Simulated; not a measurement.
**H7InOSi: a spread of methods and bases**

Aim: run H7InOSi under a spread of inputs, and see what each costs and gives.

Program: an electronic-structure code, Gaussian basis. Level of theory: the settings change from run to run. These are calculated values, not measurements.

## Step 1: The geometry

The structure was relaxed beforehand with PBE0-D4 in a triple-zeta def2 set. In takes a core potential in def2 sets; no spin-orbit term is included.

SMILES `[SiH3][OH+][InH3-]`, 10 atoms, charge 0, spin multiplicity 1.

Atoms are counted from 1 here; the program's logs count them from 0.

Bond lengths: Si1–O2 1.677 Å, Si1–H4 1.476 Å, Si1–H5 1.484 Å, Si1–H6 1.482 Å, O2–In3 2.436 Å, O2–H7 0.960 Å, In3–H8 1.726 Å, In3–H9 1.735 Å, In3–H10 1.734 Å. Angles: O2–Si1–H4 105.1°, O2–Si1–H5 108.4°, O2–Si1–H6 110.5°, H4–Si1–H5 111.6°, H4–Si1–H6 111.5°, H5–Si1–H6 109.7°, Si1–O2–In3 122.2°, Si1–O2–H7 117.7°, In3–O2–H7 109.8°, O2–In3–H8 98.7°, O2–In3–H9 91.6°, O2–In3–H10 91.5°, H8–In3–H9 119.6°, H8–In3–H10 120.0°, H9–In3–H10 119.0°.

## Step 2: r2SCAN50/def2-TZVPP

This run has atoms shaken by 0.03 Å, finite nuclei, relativity set to scalar.

in.yaml reads:

```yaml
crystal:
  periodic: [false, false, false]
  atoms:
    - {symbol: Si, position_ang: [-1.200182, 0.861597, -0.662572]}
    - {symbol: O, position_ang: [0.319501, 0.302138, -0.668283]}
    - {symbol: In, position_ang: [1.220838, -1.221450, 1.012261]}
    - {symbol: H, position_ang: [-2.029692, -0.310409, -0.414399]}
    - {symbol: H, position_ang: [-1.557938, 1.557263, -1.965495]}
    - {symbol: H, position_ang: [-1.361205, 1.866345, 0.492078]}
    - {symbol: H, position_ang: [0.987220, 0.907651, -0.990357]}
    - {symbol: H, position_ang: [1.170628, -2.720427, 0.107150]}
    - {symbol: H, position_ang: [-0.054991, -0.819123, 2.055633]}
    - {symbol: H, position_ang: [2.747537, -0.387020, 1.113285]}
basis:
  gaussian: {orbitals: def2-TZVPP, nuclear_model: gaussian}
hamiltonian: {xc: {name: r2SCAN50}, pseudopotentials: {relativity: scalar}}
output: {forces: true}
```

Started as:

```
$ dft run in.yaml --threads 4 --pin off --events-out ev --progress --plain --max-ram 10444MiB
```

The program printed (excerpt; [...] marks lines left out):

```text
Functional definition: r2SCAN50
  name "r2SCAN50"
  cite "Bursch, Neugebauer, Ehlert & Grimme, J. Chem. Phys. 156, 134105 (2022) doi:10.1063/5.0086040"
  cite "Furness, Kaplan, Ning, Perdew & Sun, J. Phys. Chem. Lett. 11, 8208 (2020) doi:10.1021/acs.jpclett.0c02405"
  cite "Furness, Kaplan, Ning, Perdew & Sun, J. Phys. Chem. Lett. 11, 9248 (2020) doi:10.1021/acs.jpclett.0c03077"
  parent r2scan
[...]
1425 factors; their error is unknown
[...]
mean field -15227.64941313 eV, -559.6057942609 hartree, gradient 3.9e-5 eV, S^2 0.000000; 0 other end points of the search recorded, 0 dependent functions left out
[...]
reference -15227.64942522 eV, -559.6057947052 hartree; 25, 25 occupied and 196, 196 virtual orbitals, 1425 factors
Total energy: -15227.64942522 eV, -559.6057947052 hartree
Relativity: scalar
Atom 0 at    -1.200182     0.861597    -0.662572 Å, force    -1.535261     1.464945     0.577679 eV/Å
Atom 1 at     0.319501     0.302138    -0.668283 Å, force     1.504220     0.137356    -0.429750 eV/Å
Atom 2 at     1.220838    -1.221450     1.012261 Å, force     0.412697    -0.324920    -0.385270 eV/Å
Atom 3 at    -2.029692    -0.310409    -0.414399 Å, force    -0.131296    -0.063824    -0.076644 eV/Å
Atom 4 at    -1.557938     1.557263    -1.965495 Å, force     0.321918    -0.458511     0.683706 eV/Å
Atom 5 at    -1.361205     1.866345     0.492078 Å, force     0.083011    -0.686449    -0.919829 eV/Å
Atom 6 at     0.987220     0.907651    -0.990357 Å, force    -0.179995    -0.439020     0.200864 eV/Å
Atom 7 at     1.170628    -2.720427     0.107150 Å, force    -0.012099     0.393898     0.201887 eV/Å
Atom 8 at    -0.054991    -0.819123     2.055633 Å, force    -0.192896     0.061985     0.181696 eV/Å
Atom 9 at     2.747537    -0.387020     1.113285 Å, force    -0.270299    -0.085460    -0.034339 eV/Å
Dipole moment:    -0.162105     0.503742    -0.397112 e Å
```

Run time: 4.3 s. Hardware: 4 threads of Arm Neoverse V2, shared host; peak memory 0.63 GiB.

Largest force 2.199 eV/Å, dipole 3.18 D.

## Step 3: revPBE/def2-mTZVPP

This run has a grid of angular degree 11, D3(BJ) dispersion.

in.yaml reads:

```yaml
crystal:
  periodic: [false, false, false]
  atoms:
    - {symbol: Si, position_ang: [-1.228960, 0.867606, -0.658984]}
    - {symbol: O, position_ang: [0.337420, 0.269128, -0.702629]}
    - {symbol: In, position_ang: [1.199504, -1.232861, 1.010109]}
    - {symbol: H, position_ang: [-2.084766, -0.311990, -0.425158]}
    - {symbol: H, position_ang: [-1.524012, 1.505155, -1.966560]}
    - {symbol: H, position_ang: [-1.373151, 1.866400, 0.426427]}
    - {symbol: H, position_ang: [1.033472, 0.862693, -0.994818]}
    - {symbol: H, position_ang: [1.138193, -2.709375, 0.117891]}
    - {symbol: H, position_ang: [-0.098307, -0.826470, 2.086852]}
    - {symbol: H, position_ang: [2.683607, -0.341486, 1.109970]}
basis:
  gaussian: {orbitals: def2-mTZVPP, final_grid: {core_spheres: 5, valence_spheres: 4, degree: 11}}
hamiltonian: {xc: {name: revPBE}, dispersion: d3bj}
output: {forces: true}
```

Same command.

The program printed (excerpt; [...] marks lines left out):

```text
Functional definition: revPBE
  name "revPBE"
  cite "Zhang & Yang, Phys. Rev. Lett. 80, 890 (1998) doi:10.1103/PhysRevLett.80.890"
  cite "Perdew, Burke & Ernzerhof, Phys. Rev. Lett. 77, 3865 (1996) doi:10.1103/PhysRevLett.77.3865"
[...]
1165 factors; their error is unknown
[...]
mean field -15212.41476331 eV, -559.0459312066 hartree, gradient 4.6e-5 eV, S^2 0.000000; 0 other end points of the search recorded, 0 dependent functions left out
[...]
reference -15212.41483396 eV, -559.0459338029 hartree; 25, 25 occupied and 97, 97 virtual orbitals, 1165 factors
Total energy: -15212.83627729 eV, -559.0614215597 hartree
Atom 0 at    -1.228960     0.867606    -0.658984 Å, force    -0.581656     0.096350     0.062548 eV/Å
Atom 1 at     0.337420     0.269128    -0.702629 Å, force     0.179115    -0.365611     0.084849 eV/Å
Atom 2 at     1.199504    -1.232861     1.010109 Å, force     0.083475    -0.185715     0.072997 eV/Å
Atom 3 at    -2.084766    -0.311990    -0.425158 Å, force    -0.072633    -0.126070     0.028949 eV/Å
Atom 4 at    -1.524012     1.505155    -1.966560 Å, force    -0.058744     0.102291    -0.163476 eV/Å
Atom 5 at    -1.373151     1.866400     0.426427 Å, force    -0.036904     0.134279     0.140141 eV/Å
Atom 6 at     1.033472     0.862693    -0.994818 Å, force     0.543464     0.361372    -0.283026 eV/Å
Atom 7 at     1.138193    -2.709375     0.117891 Å, force    -0.011520    -0.185244    -0.039040 eV/Å
Atom 8 at    -0.098307    -0.826470     2.086852 Å, force    -0.153759     0.063462     0.081167 eV/Å
Atom 9 at     2.683607    -0.341486     1.109970 Å, force     0.109160     0.104885     0.014891 eV/Å
Dipole moment:    -0.202370     0.511673    -0.386979 e Å
```

Run time: 0.5 s. Hardware: 4 threads of Arm Neoverse V2, shared host.

Largest force 0.711 eV/Å, dipole 3.23 D.

## Step 4: HSE06/def2-mTZVPP

in.yaml: that of step 3 with these lines changed.

```diff
@@ -14,4 +14,4 @@
 basis:
-  gaussian: {orbitals: def2-mTZVPP, final_grid: {core_spheres: 5, valence_spheres: 4, degree: 11}}
-hamiltonian: {xc: {name: revPBE}, dispersion: d3bj}
+  gaussian: {orbitals: def2-mTZVPP}
+hamiltonian: {xc: {name: HSE06}}
 output: {forces: true}
```

Same command.

The program printed (excerpt; [...] marks lines left out):

```text
Functional definition: HSE06
  name "HSE06"
  cite "Heyd, Scuseria & Ernzerhof, J. Chem. Phys. 118, 8207 (2003) doi:10.1063/1.1564060"
  cite "Krukau, Vydrov, Izmaylov & Scuseria, J. Chem. Phys. 125, 224106 (2006) doi:10.1063/1.2404663"
  cite "Heyd & Scuseria, J. Chem. Phys. 120, 7274 (2004) doi:10.1063/1.1668634"
  cite "Ernzerhof & Perdew, J. Chem. Phys. 109, 3313 (1998) doi:10.1063/1.476928"
  cite "Perdew, Burke & Ernzerhof, Phys. Rev. Lett. 77, 3865 (1996) doi:10.1103/PhysRevLett.77.3865"
  parent pbe
[...]
  # The whole range is PBE's own exchange, as in plane waves. The composition of these papers is wPBEh.
[...]
1237 factors; integrals over basis functions are off by at most 1.2e-3 eV
111 factors; integrals over basis functions are off by at most 4.0e-7 eV
[...]
Atom 0 at    -1.228960     0.867606    -0.658984 Å, force    -0.197823     0.087157     0.004878 eV/Å
Atom 1 at     0.337420     0.269128    -0.702629 Å, force     0.114670    -0.073204    -0.032365 eV/Å
Atom 2 at     1.199504    -1.232861     1.010109 Å, force     0.019518    -0.017612     0.032499 eV/Å
Atom 3 at    -2.084766    -0.311990    -0.425158 Å, force     0.002909     0.004120    -0.004803 eV/Å
Atom 4 at    -1.524012     1.505155    -1.966560 Å, force     0.000830    -0.004917     0.002776 eV/Å
Atom 5 at    -1.373151     1.866400     0.426427 Å, force     0.001044    -0.004925    -0.006110 eV/Å
Atom 6 at     1.033472     0.862693    -0.994818 Å, force     0.044887     0.029340    -0.011375 eV/Å
Atom 7 at     1.138193    -2.709375     0.117891 Å, force     0.003047    -0.020412    -0.009448 eV/Å
Atom 8 at    -0.098307    -0.826470     2.086852 Å, force    -0.009985    -0.002877     0.018994 eV/Å
Atom 9 at     2.683607    -0.341486     1.109970 Å, force     0.020904     0.003330     0.004954 eV/Å
Dipole moment:    -0.206203     0.518280    -0.385329 e Å
```

It took 1.8 s on 4 threads of Arm Neoverse V2, shared host; peak memory 0.28 GiB.

Largest force 0.216 eV/Å, dipole 3.26 D.

## Step 5: HSE06/def2-mTZVPP

Set apart from the defaults: charge -1, multiplicity 2, restricted open-shell orbitals, D4 dispersion.

in.yaml: that of step 4 with these lines changed.

```diff
@@ -15,3 +15,5 @@
   gaussian: {orbitals: def2-mTZVPP}
-hamiltonian: {xc: {name: HSE06}}
+total_charge: -1
+magnetization: {spin_polarized: false, initial_magnetization: 1}
+hamiltonian: {xc: {name: HSE06}, dispersion: d4}
 output: {forces: true}
```

The command is unchanged.

The program printed (excerpt; [...] marks lines left out):

```text
Functional definition: HSE06
  name "HSE06"
  cite "Heyd, Scuseria & Ernzerhof, J. Chem. Phys. 118, 8207 (2003) doi:10.1063/1.1564060"
  cite "Krukau, Vydrov, Izmaylov & Scuseria, J. Chem. Phys. 125, 224106 (2006) doi:10.1063/1.2404663"
  cite "Heyd & Scuseria, J. Chem. Phys. 120, 7274 (2004) doi:10.1063/1.1668634"
  cite "Ernzerhof & Perdew, J. Chem. Phys. 109, 3313 (1998) doi:10.1063/1.476928"
  cite "Perdew, Burke & Ernzerhof, Phys. Rev. Lett. 77, 3865 (1996) doi:10.1103/PhysRevLett.77.3865"
  parent pbe
[...]
  # The whole range is PBE's own exchange, as in plane waves. The composition of these papers is wPBEh.
[...]
1237 factors; integrals over basis functions are off by at most 1.2e-3 eV
111 factors; integrals over basis functions are off by at most 4.0e-7 eV
[...]
Atom 0 at    -1.228960     0.867606    -0.658984 Å, force    -0.092398     0.224052     0.053461 eV/Å
Atom 1 at     0.337420     0.269128    -0.702629 Å, force    -0.255059    -0.713675    -0.033148 eV/Å
Atom 2 at     1.199504    -1.232861     1.010109 Å, force     0.086933    -0.087547     0.229292 eV/Å
Atom 3 at    -2.084766    -0.311990    -0.425158 Å, force    -0.061730    -0.063987     0.002219 eV/Å
Atom 4 at    -1.524012     1.505155    -1.966560 Å, force    -0.128108     0.078933    -0.087570 eV/Å
Atom 5 at    -1.373151     1.866400     0.426427 Å, force    -0.135751     0.093138     0.030411 eV/Å
Atom 6 at     1.033472     0.862693    -0.994818 Å, force     0.525895     0.546417    -0.205842 eV/Å
Atom 7 at     1.138193    -2.709375     0.117891 Å, force    -0.003622    -0.142012    -0.105255 eV/Å
Atom 8 at    -0.098307    -0.826470     2.086852 Å, force    -0.093235     0.013188     0.093735 eV/Å
Atom 9 at     2.683607    -0.341486     1.109970 Å, force     0.157076     0.051494     0.022697 eV/Å
Dipole moment:    -0.185378     0.404083    -0.378766 e Å
```

It took 2.9 s on 4 threads of Arm Neoverse V2, shared host; peak memory 0.35 GiB.

Largest force 0.786 eV/Å.

## Step 6: PBE/def2-mTZVP

Set apart from the defaults: atoms shaken by 0.08 Å, relativity set to none, high accuracy.

in.yaml reads:

```yaml
crystal:
  periodic: [false, false, false]
  atoms:
    - {symbol: Si, position_ang: [-1.275780, 0.876752, -0.769553]}
    - {symbol: O, position_ang: [0.270097, 0.124836, -0.572543]}
    - {symbol: In, position_ang: [1.213937, -1.373487, 0.999176]}
    - {symbol: H, position_ang: [-2.083926, -0.393832, -0.450039]}
    - {symbol: H, position_ang: [-1.471466, 1.523818, -1.988424]}
    - {symbol: H, position_ang: [-1.371517, 1.880286, 0.491715]}
    - {symbol: H, position_ang: [0.963803, 1.077390, -0.969719]}
    - {symbol: H, position_ang: [1.164986, -2.605235, 0.176647]}
    - {symbol: H, position_ang: [-0.153017, -0.760214, 1.927170]}
    - {symbol: H, position_ang: [2.547176, -0.463656, 1.088071]}
basis:
  gaussian: {orbitals: def2-mTZVP}
hamiltonian: {xc: {name: PBE}, pseudopotentials: {relativity: none}}
accuracy: high
output: {forces: true}
```

Launched as before.

The program printed (excerpt; [...] marks lines left out):

```text
Functional definition: PBE
  name "PBE"
  cite "Perdew, Burke & Ernzerhof, Phys. Rev. Lett. 77, 3865 (1996) doi:10.1103/PhysRevLett.77.3865"
  parent pbe
[...]
2267 factors; integrals over basis functions are off by at most 6.4e-9 eV
[...]
mean field -15204.27581868 eV, -558.7468305081 hartree, gradient 1.1e-8 eV, S^2 0.000000; 0 other end points of the search recorded, 0 dependent functions left out
[...]
reference -15204.27582446 eV, -558.7468307207 hartree; 25, 25 occupied and 78, 78 virtual orbitals, 2267 factors
Total energy: -15204.27582446 eV, -558.7468307207 hartree
Atom 0 at    -1.275780     0.876752    -0.769553 Å, force     0.074947    -1.713748     4.529520 eV/Å
Atom 1 at     0.270097     0.124836    -0.572543 Å, force     2.552639     5.245029    -3.044356 eV/Å
Atom 2 at     1.213937    -1.373487     0.999176 Å, force    -1.448897     3.295889     2.627526 eV/Å
Atom 3 at    -2.083926    -0.393832    -0.450039 Å, force    -0.111551     0.859324    -0.464294 eV/Å
Atom 4 at    -1.471466     1.523818    -1.988424 Å, force    -0.213520     0.864938    -1.916474 eV/Å
Atom 5 at    -1.371517     1.880286     0.491715 Å, force    -0.138449    -0.718255    -1.420818 eV/Å
Atom 6 at     0.963803     1.077390    -0.969719 Å, force    -2.297781    -4.259398     1.791917 eV/Å
Atom 7 at     1.164986    -2.605235     0.176647 Å, force    -0.222573    -4.357221    -2.678188 eV/Å
Atom 8 at    -0.153017    -0.760214     1.927170 Å, force     0.073509    -0.273403     0.274968 eV/Å
Atom 9 at     2.547176    -0.463656     1.088071 Å, force     1.731676     1.056844     0.300199 eV/Å
Dipole moment:    -0.184754     0.485242    -0.554166 e Å
```

It took 3.5 s on 4 threads of Arm Neoverse V2, shared host; peak memory 0.31 GiB.

Largest force 6.580 eV/Å, dipole 3.65 D.

(Part 1 of 2 ends here.)
